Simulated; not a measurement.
**Tl: relaxation and set-up runs**

Aim: relax Tl, then run the references that a scan would need.

Computed with an electronic-structure code (DFT PBEsol, scalar-relativistic, plane waves, PAW, unless a step's input says otherwise).

### Step 1. Starting point

Symmetry: P6_3/mmc, No. 194, hexagonal system. Conventional cell: a = 3.456 Å, b = 3.456 Å, c = 5.525 Å, α = 90.00°, β = 90.00°, γ = 120.00°. Tl (site symmetry -6m2) is surrounded by 12 Tl at 3.41 to 3.46 Å.

Structure file:

```cif
data_structure
_symmetry_space_group_name_H-M 'P 1'
_symmetry_Int_Tables_number 1
_cell_length_a 3.4560
_cell_length_b 3.4560
_cell_length_c 5.5250
_cell_angle_alpha 90.000
_cell_angle_beta 90.000
_cell_angle_gamma 120.000
_cell_volume 57.15
loop_
_atom_site_label
_atom_site_type_symbol
_atom_site_fract_x
_atom_site_fract_y
_atom_site_fract_z
_atom_site_occupancy
Tl1 Tl 0.33333 0.66667 0.25000 1
Tl2 Tl 0.66667 0.33333 0.75000 1
```

The structure comes from the Crystallography Open Database.

### Step 2. Quick check of gap, pressure and forces

input.yaml reads:

```yaml
crystal:
  lattice:
    - [3.4559983565, 0.0, 0.0]
    - [-1.7279991783, 2.9929823722, 0.0]
    - [0.0, 0.0, 5.525]
  atoms:
    - { symbol: Tl, position: [0.3333333333, 0.6666666667, 0.25] }
    - { symbol: Tl, position: [0.6666666667, 0.3333333333, 0.75] }
basis:
  ecutwfc: 420
kpoints:
  mp_grid: { grid: [6, 6, 4] }
hamiltonian:
  xc: pbesol
scf:
  occupations: { method: gaussian, width: 0.1 }
output:
  forces: true
  stress: true
  eigenvalues: true
```

The run is started by

```bash
> dft run input.yaml --threads 1 --pin off --max-ram 2048MiB --backend cpu --events-out ev --progress --plain --runs-dir out
```

Output, shortened:

```text
[...]
SCF converged after 6 iterations
Free energy (F): -22591.328445 eV
[...]
E sigma→0 (E₀):  -22591.325192 eV
Entropy (-TS):   -0.006506 eV (-3.253 meV/atom)
Fermi energy:    10.281352 eV
[...]
--- Forces (eV/Å), atoms counted from 1 ---
  atom   1  Tl     0.00000000     0.00000000     0.00000000
  atom   2  Tl     0.00000000    -0.00000000     0.00000000
[...]
--- Stress (GPa, compression-positive) ---
       -0.929079      -0.000000       0.000000
       -0.000000      -0.929079       0.000000
        0.000000       0.000000       1.585231
  P = ⅓ Tr σ = -0.0910 GPa (-0.910 kbar)
--- Band table (eV; the first three rows and the last of 21) ---
  k-point 0: bands = ["-1.5239", "-1.2879", "-1.2736", "-1.2736", "-1.2194", "-1.2194", "-1.1518", "-1.1518", "-0.8113", "-0.8113", "0.1673", "5.1273", "7.3617", "18.2053", "18.2053", "20.2849", "20.2849"]
[...]
```

It took 1.9 s on 1 thread of Arm Neoverse N1, shared host; peak memory 0.28 GiB.

From the probe: pressure -0.1 GPa, largest force 0.00 eV/Å, gap on this mesh none (metal). By this gap the next run takes a mesh of 15×15×8.

### Step 3. Full relaxation

input.yaml: that of step 2 with these lines changed.

```diff
@@ -11,3 +11,3 @@
 kpoints:
-  mp_grid: { grid: [6, 6, 4] }
+  mp_grid: { grid: [15, 15, 8] }
 hamiltonian:
@@ -20 +20,6 @@
   eigenvalues: true
+relax:
+  adjacent_minimum: "off"
+  f_tol: 0.005
+  max_steps: 80
+  cell: { stress_tol: 0.05 }
```

The run is started by

```bash
> dft run input.yaml --threads 1 --pin off --max-ram 2048MiB --backend cpu --events-out ev --progress --plain --runs-dir out
```

Output, shortened:

```text
Warning: RAYON_NUM_THREADS=1 ignored (pool sized by the plan → 1); use --threads N
[...]
Pseudopotentials: kind: paw
Pseudopotential: Tl, paw, valence charge 13, recommended cutoff 420 eV (normal), Tl.paw
Functional definition: PBEsol
[...]
Crystal: 2 atoms, lattice volume = 57.149 Å³
Basis set: ecut = 420 eV, 1105 PW (Γ), exchange–correlation on 48×48×80 points (8 copies of the dense FFT grid, shifted against one another)
Bands: 17, of which v1, the nominal top of the filled ones, is band 13 counted from 1 (12 counted from 0)
Symmetry: 24 space group operations
Space group: P63/mmc (ITA 194), of the structure as read, at distance tolerance 3.9e-5 Å
k-points: 135 of 1800
[...]
SCF iter   1: F=—  HF=-22591.356620 eV  |F-HF|=—  |Δ(HF+E_count)|=         —  Δρ=2.61e-3  dr2=4.52e-3  ethr=1.77e-3  ⟨swp⟩=5.8  Hψ=11222  notcnv=0
[...]
--- Stress (GPa, compression-positive) ---
        0.001817       0.000000       0.000000
       -0.000000       0.001817       0.000000
        0.000000       0.000000      -0.010745
  P = ⅓ Tr σ = -0.0024 GPa (-0.024 kbar)
--- Band table (eV; the first three rows and the last of 135) ---
  k-point 0: bands = ["-1.5516", "-1.2913", "-1.2913", "-1.2789", "-1.2305", "-1.2305", "-1.2267", "-1.2267", "-0.8361", "-0.8361", "0.1489", "5.4607", "7.4702", "17.7082", "17.7082", "19.8878", "19.8878"]
[...]
--- Relaxed structure (5 steps of the walk, 4 accepted, 1 SCFs on fresh bases) ---
  F+E_penalty+E_count = -22591.35472596 eV   max|allowed force component| = 5.320e-17 eV/Å   (the final SCF, on the basis selected at the relaxed cell)
  cell:  # Å, volume = 57.2852 Å³
    - [3.501873697364623, 2.925079217829935e-11, 0.0]
    - [-1.7509368487076435, 3.032711582747678, 0.0]
    - [0.0, 0.0, 5.394001595271629]
  atoms:
    - { symbol: Tl, position: [0.3333333333333333, 0.6666666666666666, 0.25] }
    - { symbol: Tl, position: [0.6666666666666666, 0.3333333333333333, 0.75] }
```

It took 60 s on 1 thread of Arm Neoverse N1, shared host; peak memory 0.39 GiB.

Relaxation path:

```csv
step,E - E(step 1) (eV/cell),largest force component (eV/Å),pressure (GPa),volume (Å³)
1,0.0000,0.0000,0.00,57.15
2,-0.0004,0.0000,0.01,57.15
3,-0.0016,0.0000,-0.08,57.39
4,-0.0016,0.0000,0.10,57.15
5,-0.0017,0.0000,0.00,57.29
6,-0.0017,0.0000,0.00,57.29
```

Step 1 is the start. Step 6 repeats the geometry before it on a plane-wave basis chosen anew for that cell, so its energy need not be comparable with the rows above. Step 4 was tried and not accepted.

|  | before | after | change |
| --- | --- | --- | --- |
| a (Å) | 3.456 | 3.502 | +1.3 % |
| b (Å) | 3.456 | 3.502 | +1.3 % |
| c (Å) | 5.525 | 5.394 | -2.4 % |
| volume (Å³/atom) | 28.57 | 28.64 | +0.2 % |
| shortest distance (Å) | 3.408 | 3.371 | -1.1 % |
| space group (0.01 Å) | P6_3/mmc | P6_3/mmc | same |

Forces and stress were held to the start's 24 operations: a distortion of lower symmetry was not tested.

### Step 4. Reference run

input.yaml reads:

```yaml
crystal:
  lattice:
    - [3.5018736974, 0.0, 0.0]
    - [-1.7509368487, 3.0327115827, 0.0]
    - [0.0, 0.0, 5.3940015953]
  atoms:
    - { symbol: Tl, position: [0.3333333333, 0.6666666667, 0.25] }
    - { symbol: Tl, position: [0.6666666667, 0.3333333333, 0.75] }
basis:
  ecutwfc: 420
kpoints:
  mp_grid: { grid: [15, 15, 8] }
hamiltonian:
  xc: pbesol
scf:
  occupations: { method: fermi_dirac, width: 0.35 }
output:
  forces: true
  stress: true
  eigenvalues: true
```

The run is started by

```bash
> dft run input.yaml --threads 1 --pin off --max-ram 2048MiB --backend cpu --events-out ev --progress --plain --runs-dir out
```

Output, shortened:

```text
Warning: RAYON_NUM_THREADS=1 ignored (pool sized by the plan → 1); use --threads N
band count auto-derived: 19 (N_el = 26.0; filled up to band 13; 17 by the electrons, moments and atoms)
[...]
[... 3 set-up lines as earlier in the session ...]
[...]
Crystal: 2 atoms, lattice volume = 57.285 Å³
Basis set: ecut = 420 eV, 1105 PW (Γ), exchange–correlation on 48×48×80 points (8 copies of the dense FFT grid, shifted against one another)
Bands: 19, of which v1, the nominal top of the filled ones, is band 13 counted from 1 (12 counted from 0)
[... 2 set-up lines as earlier in the session ...]
k-points: 135 of 1800
[...]
SCF iter   1: F=—  HF=-22591.537041 eV  |F-HF|=—  |Δ(HF+E_count)|=         —  Δρ=2.49e-3  dr2=3.83e-3  ethr=1.77e-3  ⟨swp⟩=5.2  Hψ=11543  notcnv=0
[...]
SCF iter   6: F=-22591.533789 eV  HF=-22591.533789 eV  |F-HF|=7.24e-10  |Δ(HF+E_count)|=   1.54e-8  Δρ=2.50e-6  dr2=3.31e-9  ethr=2.20e-10  ⟨swp⟩=2.2  Hψ=9608  notcnv=0
[...]
SCF converged after 6 iterations
Free energy (F): -22591.533789 eV
[...]
E sigma→0 (E₀):  -22591.342490 eV
Entropy (-TS):   -0.382597 eV (-191.298 meV/atom)
Fermi energy:    10.223639 eV
[...]
--- Forces (eV/Å), atoms counted from 1 ---
  atom   1  Tl    -0.00000000     0.00000000     0.00000000
  atom   2  Tl     0.00000000    -0.00000000     0.00000000
[...]
--- Stress (GPa, compression-positive) ---
        0.278624       0.000000       0.000000
        0.000000       0.278624       0.000000
        0.000000       0.000000       1.178283
  P = ⅓ Tr σ = 0.5785 GPa (5.785 kbar)
--- Band table (eV; the first three rows and the last of 135) ---
  k-point 0: bands = ["-1.5473", "-1.2869", "-1.2869", "-1.2743", "-1.2260", "-1.2260", "-1.2220", "-1.2220", "-0.8313", "-0.8313", "0.1500", "5.4625", "7.4709", "17.7091", "17.7091", "19.8894", "19.8894", "20.1894", "20.6032"]
[...]
```

Wall time 10 s (1 thread of Arm Neoverse N1, shared host); peak memory 0.38 GiB.

### Step 5. Harmonic modes of this cell

input.yaml: that of step 4 with these lines changed.

```diff
@@ -2,3 +2,3 @@
   lattice:
-    - [3.5018736974, 0.0, 0.0]
+    - [3.5018736973, 0.0, 0.0]
     - [-1.7509368487, 3.0327115827, 0.0]
@@ -17,4 +17,8 @@
 output:
-  forces: true
-  stress: true
   eigenvalues: true
+phonons:
+  method: fd
+  supercell: [1, 1, 1]
+  amplitude: 0.02
+  eigenvectors: true
+  dielectric: false
```

The run is started by

```bash
> dft run input.yaml --threads 1 --pin off --max-ram 2048MiB --backend cpu --events-out ev --progress --plain --runs-dir out
```

Output, shortened:

```text
Warning: RAYON_NUM_THREADS=1 ignored (pool sized by the plan → 1); use --threads N
band count auto-derived: 21 (N_el = 26.0; filled up to band 13; 17 by the electrons, moments and atoms)
[...]
[... 3 set-up lines as earlier in the session ...]
[...]
Crystal: 2 atoms, lattice volume = 57.285 Å³
Basis set: ecut = 420 eV, 1105 PW (Γ), exchange–correlation on 48×48×80 points (8 copies of the dense FFT grid, shifted against one another)
Bands: 21, of which v1, the nominal top of the filled ones, is band 13 counted from 1 (12 counted from 0)
[... 1 set-up line as earlier in the session ...]
k-points: 135 of 1800
[...]
SCF iter   1: F=—  HF=-22591.537015 eV  |F-HF|=—  |Δ(HF+E_count)|=         —  Δρ=2.40e-3  dr2=3.54e-3  ethr=1.77e-3  ⟨swp⟩=5.8  Hψ=13164  notcnv=0
[...]
Symmetry: 2 space group operations
[...]
  atom   2  Tl     0.00000000     0.00000000     0.00000000
[...]
--- Band table (eV; the first three rows and the last of 135) ---
  k-point 0: bands = ["-1.5473", "-1.2869", "-1.2869", "-1.2743", "-1.2260", "-1.2260", "-1.2221", "-1.2221", "-0.8313", "-0.8313", "0.1500", "5.4625", "7.4709", "17.7091", "17.7091", "19.8894", "19.8894", "20.1894", "20.6032", "21.9759", "22.9681"]
[...]
--- Phonons: 2 displaced members + reference (amplitude 0.02 Å, Σ member SCF iterations 13) ---
  symmetry images taken by strict's conditions (phonons.symmetry_images: auto; settled by no image being taken that strict refuses)
  ASR residual: 1.613e-5 → 0.000e0 eV/Å²; symmetrization residual: 1.110e-16 eV/Å²
  largest component of a force at the reference: 5.0e-17 eV/Å
  ASR residual per site (eV/Å²): 1.61e-5 1.61e-5
  Γ frequencies (cm⁻¹): 0.00 0.00 0.00 31.52 31.52 88.36
  density of states and harmonic sums: on the 20×20×12 q-mesh, interpolated from the force constants of a 1×1×1 supercell (no non-analytic term)
  largest difference from the sums on the solved wave vectors: F 9.20e-1 eV, S 1.18e-3 and C_V 2.58e-4 eV/K
[...]
```

Wall time 2.1 min (1 thread of Arm Neoverse N1, shared host); peak memory 0.91 GiB.

Wavenumbers in cm⁻¹, from the file of eigenvectors (i: imaginary; no LO–TO term): 1: 0, 2: 0, 3: 0, 4: 32, 5: 32, 6: 88. Three modes near zero are the rigid translations.

### Step 6. What came out

```
            quantity                                                                       value
        relaxed cell  a = 3.502 Å, b = 3.502 Å, c = 5.394 Å, α = 90.00°, β = 90.00°, γ = 120.00°
space group (0.01 Å)                                                          P6_3/mmc (No. 194)
              volume                                                               28.64 Å³/atom
               modes                                                         6 from 0 to 88 cm⁻¹
     gap on the mesh                                                                none (metal)
```

Relaxation left the volume within 0.5 % of the start. The shape changed too: the edges of the input's cell moved by +1.3, +1.3, -2.4 %. No mode of this cell is imaginary beyond 10 cm⁻¹; other wave vectors were not probed. The runs treat Tl without spin-orbit coupling.
